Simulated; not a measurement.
# CO on a Mo(110) slab cut from the Im-3m phase: a line through a two-coordinate scan, part 2 of 4

How does the energy of CO on a Mo(110) slab cut from the Im-3m phase (12 atoms of substrate and one adsorbate in a 2 × 2 cell) vary with height of C13 above the plane of Mo9, at tilt of the C13-O14 axis from the surface normal = 0°?

DFT PBE, scalar-relativistic, plane waves, PAW.

## Step 6: Variant: mp_grid.grid [3, 3, 1]

The COD entry's cell or inner coordinates are ideal or old and differ from later refinements, so a difference from it is no clean test against experiment.

Input file input.yaml:

```yaml
crystal:
  lattice:
    - [5.4740406976, 0.0, 0.0]
    - [-1.8246802325, 5.1609750636, 0.0]
    - [0.0, 0.0, 22.3082144184]
  atoms:
    - { symbol: Mo, position: [0.25, 0.25, 0.1793061482] }
    - { symbol: Mo, position: [0.25, 0.75, 0.1793061482] }
    - { symbol: Mo, position: [0.75, 0.25, 0.1793061482] }
    - { symbol: Mo, position: [0.75, 0.75, 0.1793061482] }
    - { symbol: Mo, position: [0.0, 0.0, 0.2758696768] }
    - { symbol: Mo, position: [0.0, 0.5, 0.2758696768] }
    - { symbol: Mo, position: [0.5, 0.0, 0.2758696768] }
    - { symbol: Mo, position: [0.5, 0.5, 0.2758696768] }
    - { symbol: Mo, position: [0.25, 0.25, 0.3724284814] }
    - { symbol: Mo, position: [0.25, 0.75, 0.3724284814] }
    - { symbol: Mo, position: [0.75, 0.25, 0.3724284814] }
    - { symbol: Mo, position: [0.75, 0.75, 0.3724284814] }
    - { symbol: C, position: [0.75, 0.75, 0.4818052318] }
    - { symbol: O, position: [0.75, 0.75, 0.5338040147] }
basis:
  ecutwfc: 420
kpoints:
  mp_grid: { grid: [3, 3, 1] }
hamiltonian:
  xc: pbe
scf:
  occupations: { method: gaussian, width: 0.1 }
output:
  forces: true
  eigenvalues: true
efield:
  axis: 3
  dipole_correction: true
  ramp_width: 0.04
```

Command:

```sh
$ dft run input.yaml --threads 4 --pin off --max-ram 12288MiB --backend cpu --events-out ev --progress --plain --runs-dir out
```

The program printed:

```text
Warning: RAYON_NUM_THREADS=4 ignored (pool sized by the plan → 4); use --threads N
Engine: dft, x86_64-unknown-linux-gnu
Pseudopotentials: kind: paw
Pseudopotential: Mo, paw, valence charge 14, recommended cutoff 420 eV (normal), Mo.paw
Pseudopotential: C, paw, valence charge 4, recommended cutoff 420 eV (normal), C.paw
Pseudopotential: O, paw, valence charge 6, recommended cutoff 420 eV (normal), O.paw
Functional definition: PBE
  parameter kappa = 0.804
  parameter beta = 0.06672455060314922
  exchange = pbe_x(kappa = kappa, mu = beta*pi^2/3)
  correlation = pbe_c(beta = beta)
Crystal: 14 atoms, lattice volume = 630.238 Å³
Basis set: ecut = 420 eV, 12303 PW (Γ), exchange–correlation on 80×80×300 points (8 copies of the dense FFT grid, shifted against one another)
Bands: 107, of which v1, the nominal top of the filled ones, is band 89 counted from 1 (88 counted from 0)
Symmetry: 4 space group operations
Space group: Cmm2 (ITA 35), of the structure as read, at distance tolerance 8.6e-5 Å
k-points: 4 of 9
Non-local potential: Mo, projectors of the file, l = 0: 3, l = 1: 2, l = 2: 2, l = 3: 1
Non-local potential: C, projectors of the file, l = 0: 2, l = 1: 2, l = 2: 1
Non-local potential: O, projectors of the file, l = 0: 2, l = 1: 2, l = 2: 1
PAW form: soft (Blöchl's): semilocal exchange-correlation on the pseudo side does not see the compensation charge
PAW one-centre angular grid: Mo, 590 points (default); XC on 64 Gauss nodes
PAW one-centre angular grid: C, 110 points (default); XC on 64 Gauss nodes
PAW one-centre angular grid: O, 110 points (default); XC on 64 Gauss nodes
Initial density: superposition of atomic densities (neutral atoms: chi_scale 0, normalization atom), corrected by the library's trained network
Initial wavefunctions: pseudopotential atomic-orbital guess
Functional: x = pbe(κ = 0.804, μ = 0.2195149727645171), c = pbe(β = 0.06672455060314922)
SCF iter   1: F=—  HF=-60279.830490 eV  |F-HF|=—  |Δ(HF+E_count)|=         —  Δρ=6.41e-3  dr2=1.34e0  ethr=1.77e-3  p=-0.048 e·Å  D=-1.39e-2 V/Å  ΔV_dip=0.31 eV  dr2_dipole=3.56e-1  V_vac-E_F(+/−)=5.21/4.90 eV  ⟨swp⟩=9.5  Hψ=2125  notcnv=0
efield: sawtooth ramp at fractional position 0.8366 (placed from the atoms, in the widest stretch of the axis that holds none; the zero of the levels goes with the place), width 0.0400; the density the first Hamiltonian is built on has a dipole p = -0.048 e·Å; the dipole correction subtracts the counter field D = -1.39e-2 V/Å, which shifts the + side's vacuum level by +0.31 eV against the − side's; the planar-averaged density in the ramp window peaks in size at 6.0e-5 e/Å³
preconditioner: auto → LDOS  [metal: Δε(μ)=0.066 eV  Ē_g=4.216 eV  σ=0.100 eV  W_gap=0.34  n_scr=106 (ndim 8)  ℏωp=13.2 eV  f_vac=0.585  D(μ)=16.87/eV (n_scr^D=106)  β→1.0]
SCF iter   2: F=—  HF=-60279.777284 eV  |F-HF|=—  |Δ(HF+E_count)|=   5.32e-2  Δρ=2.54e-3  dr2=1.25e-1  ethr=7.54e-4  p=-0.011 e·Å  D=-3.07e-3 V/Å  ΔV_dip=0.07 eV  dr2_dipole=3.09e-2  V_vac-E_F(+/−)=4.77/4.70 eV  ⟨swp⟩=2.0  Hψ=595  notcnv=0  defer=22
SCF iter   3: F=—  HF=-60279.775713 eV  |F-HF|=—  |Δ(HF+E_count)|=   1.57e-3  Δρ=1.34e-3  dr2=3.73e-2  ethr=7.00e-5  p=-0.025 e·Å  D=-7.24e-3 V/Å  ΔV_dip=0.16 eV  dr2_dipole=7.13e-3  V_vac-E_F(+/−)=4.87/4.71 eV  ⟨swp⟩=2.0  Hψ=559  notcnv=0  defer=22
SCF iter   4: F=—  HF=-60279.772803 eV  |F-HF|=—  |Δ(HF+E_count)|=   2.91e-3  Δρ=3.81e-4  dr2=3.18e-3  ethr=2.10e-5  p=-0.027 e·Å  D=-7.65e-3 V/Å  ΔV_dip=0.17 eV  dr2_dipole=1.22e-4  V_vac-E_F(+/−)=4.85/4.68 eV  ⟨swp⟩=2.0  Hψ=557  notcnv=0  defer=22
SCF iter   5: F=—  HF=-60279.772511 eV  |F-HF|=—  |Δ(HF+E_count)|=   2.92e-4  Δρ=1.19e-4  dr2=2.39e-4  ethr=1.79e-6  p=-0.027 e·Å  D=-7.78e-3 V/Å  ΔV_dip=0.17 eV  dr2_dipole=5.92e-5  V_vac-E_F(+/−)=4.86/4.69 eV  ⟨swp⟩=3.0  Hψ=617  notcnv=0  defer=22
SCF iter   6: F=—  HF=-60279.772525 eV  |F-HF|=—  |Δ(HF+E_count)|=   1.41e-5  Δρ=4.81e-5  dr2=3.61e-5  ethr=1.34e-7  p=-0.028 e·Å  D=-8.06e-3 V/Å  ΔV_dip=0.18 eV  dr2_dipole=1.79e-6  V_vac-E_F(+/−)=4.87/4.69 eV  ⟨swp⟩=3.0  Hψ=633  notcnv=0  defer=22
SCF iter   7: F=—  HF=-60279.772702 eV  |F-HF|=—  |Δ(HF+E_count)|=   1.76e-4  Δρ=1.70e-5  dr2=4.98e-6  ethr=2.03e-8  p=-0.028 e·Å  D=-8.17e-3 V/Å  ΔV_dip=0.18 eV  dr2_dipole=7.86e-8  V_vac-E_F(+/−)=4.87/4.69 eV  ⟨swp⟩=2.2  Hψ=586  notcnv=0  defer=6
SCF iter   8: F=—  HF=-60279.772706 eV  |F-HF|=—  |Δ(HF+E_count)|=   4.05e-6  Δρ=6.72e-6  dr2=1.11e-6  ethr=2.80e-9  p=-0.029 e·Å  D=-8.19e-3 V/Å  ΔV_dip=0.18 eV  dr2_dipole=4.79e-8  V_vac-E_F(+/−)=4.87/4.69 eV  ⟨swp⟩=2.0  Hψ=565  notcnv=0  defer=6
SCF iter   9: F=-60279.772707 eV  HF=-60279.772706 eV  |F-HF|=1.26e-7  |Δ(HF+E_count)|=   8.94e-7  Δρ=2.28e-6  dr2=7.27e-8  ethr=5.62e-11  p=-0.029 e·Å  D=-8.20e-3 V/Å  ΔV_dip=0.18 eV  dr2_dipole=9.09e-10  V_vac-E_F(+/−)=4.87/4.69 eV  ⟨swp⟩=16.2  Hψ=2334  notcnv=0
SCF 1 converged in 9 iterations: F = -60279.772707 eV  dr2 = 7.27e-8
SCF converged after 9 iterations
Free energy (F): -60279.772707 eV
Harris-Foulkes:  -60279.772706 eV  (|F-HF|=1.26e-7)
Internal energy: -60279.689971 eV  (E = F + TS)
E sigma→0 (E₀):  -60279.731339 eV
Entropy (-TS):   -0.082735 eV (-5.910 meV/atom)
Fermi energy:    3.339126 eV
Dipole field:    D = -0.008177 V/Å  (p = -0.028479 e·Å, saw-weighted, corrected)
Work function:   Φ+ = 4.8719 eV   Φ− = 4.6895 eV
Levels:          The Fermi level and band energies are counted from a zero that moves with the ramp; work functions are not
--- Per-component energies (eV) ---
  E_band       = -3671.365775
  E_kinetic    = 5529.359671
  E_local      = -183761.710288  (includes V_loc(G=0)·N_el)
  E_nonlocal   = 1798.089623
  E_hartree    = 88707.600573
  E_xc         = -2307.088700
  E_vxc        = -2878.990023  (∫ρ·V_xc dr)
  E_paw        = -38673.280431  (= ΣΔE_a)
  E_vpaw       = -1771.127046  (= ΣTr[D̂ρ^β])
  E_aug_tail   = 0.002953  (compensation charges beyond the density's cutoff)
  E_efield     = 0.000116  (sawtooth field / dipole correction)
  E_vefield    = -2.187024  (∫n·V_field dr)
  E_ewald      = 68427.336512
  E_smearing   = -0.082735  (= −TS)
  E_closure    = -0.000000  (closes the sum)
  Σ components = -60279.772707   (vs F -60279.772707, Δ=0.00e0)
--- Forces (eV/Å), atoms counted from 1 ---
  atom   1  Mo    -0.00000000    -0.00000000     0.02381545
  atom   2  Mo     0.00000000    -0.00000000    -0.19994260
  atom   3  Mo     0.00000000    -0.00000000    -0.19994260
  atom   4  Mo     0.00000000    -0.00000000    -0.07950643
  atom   5  Mo     0.17110462     0.24197848    -0.23274222
  atom   6  Mo    -0.05543039     0.03919521     0.04583646
  atom   7  Mo     0.05543039    -0.03919521     0.04583646
  atom   8  Mo    -0.17110462    -0.24197848    -0.23274222
  atom   9  Mo     0.00000000     0.00000000    -0.17784724
  atom  10  Mo    -0.00000000    -0.00000000     0.14261514
  atom  11  Mo     0.00000000     0.00000000     0.14261514
  atom  12  Mo    -0.00000000     0.00000000     2.78211426
  atom  13  C      0.00000000    -0.00000000    -0.85770865
  atom  14  O      0.00000000    -0.00000000    -1.20255501
  max |Σ_I F_I| component: 1.54e-4 eV/Å
--- Band table (eV) ---
  k-point 0: bands = ["-57.8632", "-57.6951", "-57.6667", "-57.6199", "-57.6040", "-57.5437", "-57.5040", "-57.4718", "-57.4615", "-57.4533", "-57.3878", "-57.3471", "-32.5438", "-32.5280", "-32.4963", "-32.4027", "-32.3348", "-32.3283", "-32.1428", "-32.0652", "-32.0600", "-32.0600", "-32.0368", "-32.0228", "-31.7840", "-31.6784", "-31.6466", "-31.6176", "-31.6112", "-31.6097", "-31.5724", "-31.5699", "-31.5699", "-31.5623", "-31.4886", "-31.2587", "-31.2533", "-31.2444", "-31.2327", "-31.2185", "-31.1523", "-31.1094", "-31.1087", "-31.0463", "-31.0316", "-31.0246", "-31.0148", "-30.9849", "-20.7201", "-6.0927", "-3.4628", "-3.4539", "-3.1977", "-2.5118", "-1.7160", "-1.6444", "-1.4528", "-1.4507", "-1.4466", "-1.3745", "-1.2444", "-1.2233", "-1.1544", "-0.5045", "-0.1898", "-0.1811", "0.1903", "0.2708", "0.2728", "0.4276", "0.4522", "0.5876", "0.5891", "0.8392", "0.8496", "1.2128", "1.9503", "2.1196", "2.2321", "2.3323", "2.5147", "2.5180", "3.0872", "3.4036", "3.4503", "3.5417", "3.6094", "4.2020", "4.6225", "4.6486", "4.6812", "4.7018", "4.7541", "4.8227", "4.8832", "4.9286", "5.0031", "5.0155", "5.0486", "5.0652", "5.1740", "5.1911", "5.2512", "5.2869", "5.4181", "5.6159", "5.6385"]
  k-point 1: bands = ["-57.8206", "-57.7323", "-57.6637", "-57.6354", "-57.5739", "-57.5236", "-57.5171", "-57.4805", "-57.4575", "-57.4312", "-57.4104", "-57.3748", "-32.4549", "-32.3781", "-32.3281", "-32.3245", "-32.2599", "-32.2414", "-32.1290", "-32.1171", "-32.0455", "-31.9558", "-31.9411", "-31.8893", "-31.8275", "-31.7658", "-31.7451", "-31.7103", "-31.5948", "-31.5876", "-31.5803", "-31.5391", "-31.5040", "-31.4525", "-31.4232", "-31.3814", "-31.3700", "-31.3668", "-31.2890", "-31.2742", "-31.2471", "-31.2407", "-31.1793", "-31.1749", "-31.0904", "-31.0606", "-31.0363", "-31.0265", "-20.7200", "-6.0884", "-3.4776", "-3.4576", "-2.7530", "-2.1217", "-1.3183", "-1.0340", "-0.9985", "-0.9062", "-0.8354", "-0.8163", "-0.7775", "-0.6755", "-0.5978", "-0.2401", "0.2773", "0.3667", "0.4090", "0.4340", "0.4408", "0.5957", "0.6255", "0.6799", "0.7175", "1.2321", "1.2540", "1.4249", "1.4462", "1.5312", "1.6101", "1.7032", "2.2507", "2.4753", "2.5458", "2.5982", "2.8599", "2.8716", "3.0486", "3.2261", "3.2647", "3.6772", "3.7595", "3.9559", "4.0614", "4.1646", "4.4561", "4.5375", "4.5653", "4.6924", "4.7854", "4.8774", "4.9178", "4.9527", "5.0294", "5.0661", "5.0906", "5.2440", "5.3775"]
  k-point 2: bands = ["-57.7628", "-57.7419", "-57.7145", "-57.6346", "-57.5416", "-57.5073", "-57.5054", "-57.4794", "-57.4563", "-57.4444", "-57.4316", "-57.4039", "-32.2492", "-32.2259", "-32.2203", "-32.2070", "-32.1771", "-32.1740", "-32.1662", "-32.1166", "-32.0920", "-31.8582", "-31.8268", "-31.8175", "-31.7836", "-31.7386", "-31.7371", "-31.6739", "-31.6319", "-31.6175", "-31.6133", "-31.5964", "-31.5410", "-31.4858", "-31.4808", "-31.4682", "-31.3752", "-31.3328", "-31.3286", "-31.3241", "-31.2950", "-31.2911", "-31.2608", "-31.2141", "-31.2055", "-31.1877", "-31.1751", "-31.1536", "-20.7199", "-6.0854", "-3.4751", "-3.4739", "-2.6343", "-1.1431", "-0.8523", "-0.8252", "-0.4232", "-0.3141", "-0.2957", "-0.1724", "-0.0208", "0.0028", "0.0812", "0.1708", "0.1984", "0.2413", "0.3126", "0.6185", "0.6874", "0.7611", "0.8893", "0.9664", "1.0305", "1.0798", "1.4058", "1.4119", "1.4254", "1.4307", "1.4447", "1.6097", "1.8629", "1.8757", "1.8872", "1.9008", "2.2471", "2.2837", "2.4439", "2.7665", "2.9558", "3.2149", "3.3315", "3.3672", "3.4390", "3.7731", "3.8457", "3.9035", "4.3380", "4.5096", "4.6829", "4.6844", "4.7103", "4.8303", "4.9332", "5.3464", "5.4087", "5.4483", "5.4678"]
  k-point 3: bands = ["-57.8041", "-57.6963", "-57.6801", "-57.6683", "-57.5523", "-57.5034", "-57.4974", "-57.4722", "-57.4611", "-57.4538", "-57.4388", "-57.3960", "-32.3614", "-32.3385", "-32.3157", "-32.2011", "-32.1980", "-32.1871", "-32.1402", "-31.9423", "-31.8652", "-31.8608", "-31.8517", "-31.8040", "-31.7768", "-31.7258", "-31.7171", "-31.6924", "-31.6815", "-31.6593", "-31.6041", "-31.5601", "-31.5467", "-31.5101", "-31.5034", "-31.3817", "-31.3567", "-31.3497", "-31.3378", "-31.3333", "-31.3093", "-31.2879", "-31.2681", "-31.2271", "-31.1975", "-31.1955", "-31.1878", "-31.1579", "-20.7199", "-6.0863", "-3.4752", "-3.4705", "-2.6915", "-1.8776", "-1.0994", "-0.8184", "-0.7961", "-0.6996", "-0.6722", "-0.6690", "-0.4392", "-0.4366", "-0.3500", "0.1832", "0.1856", "0.2217", "0.6134", "0.6251", "0.7653", "0.8724", "0.9281", "0.9804", "1.3468", "1.4381", "1.4506", "1.7145", "1.7807", "1.8437", "1.8752", "1.9168", "2.4385", "2.5012", "2.5374", "2.5561", "2.6565", "2.8499", "2.8775", "3.0316", "3.0615", "3.2812", "3.3339", "3.4801", "3.5089", "3.7161", "3.7808", "4.0139", "4.1577", "4.2874", "4.3708", "4.4505", "4.4805", "4.7365", "4.7898", "4.9362", "5.1491", "5.3054", "5.3681"]
```

It took 5.8 s on 4 threads of Intel Xeon Platinum 8488C (Sapphire Rapids), shared host; peak memory 1.5 GiB.

| run | ending | energy change | gap (eV) | force (eV/Å) | cycles | time |
| --- | --- | --- | --- | --- | --- | --- |
| step 5 | converged | 0 | 0.00 | 2.85 | 9 | 10 s |
| variant | converged | -7.7 meV/atom | 0.00 | 2.78 | 9 | 5.8 s |

Changing the k-point mesh moves the energy by -7.7 meV/atom, and the largest force goes from 2.85 to 2.78 eV/Å. The energy is not variational in the mesh, so the sign tells nothing. Cost: 5.8 s against 10 s. These settings are too coarse to quote as the system's properties.

[end of part 2 of 4]
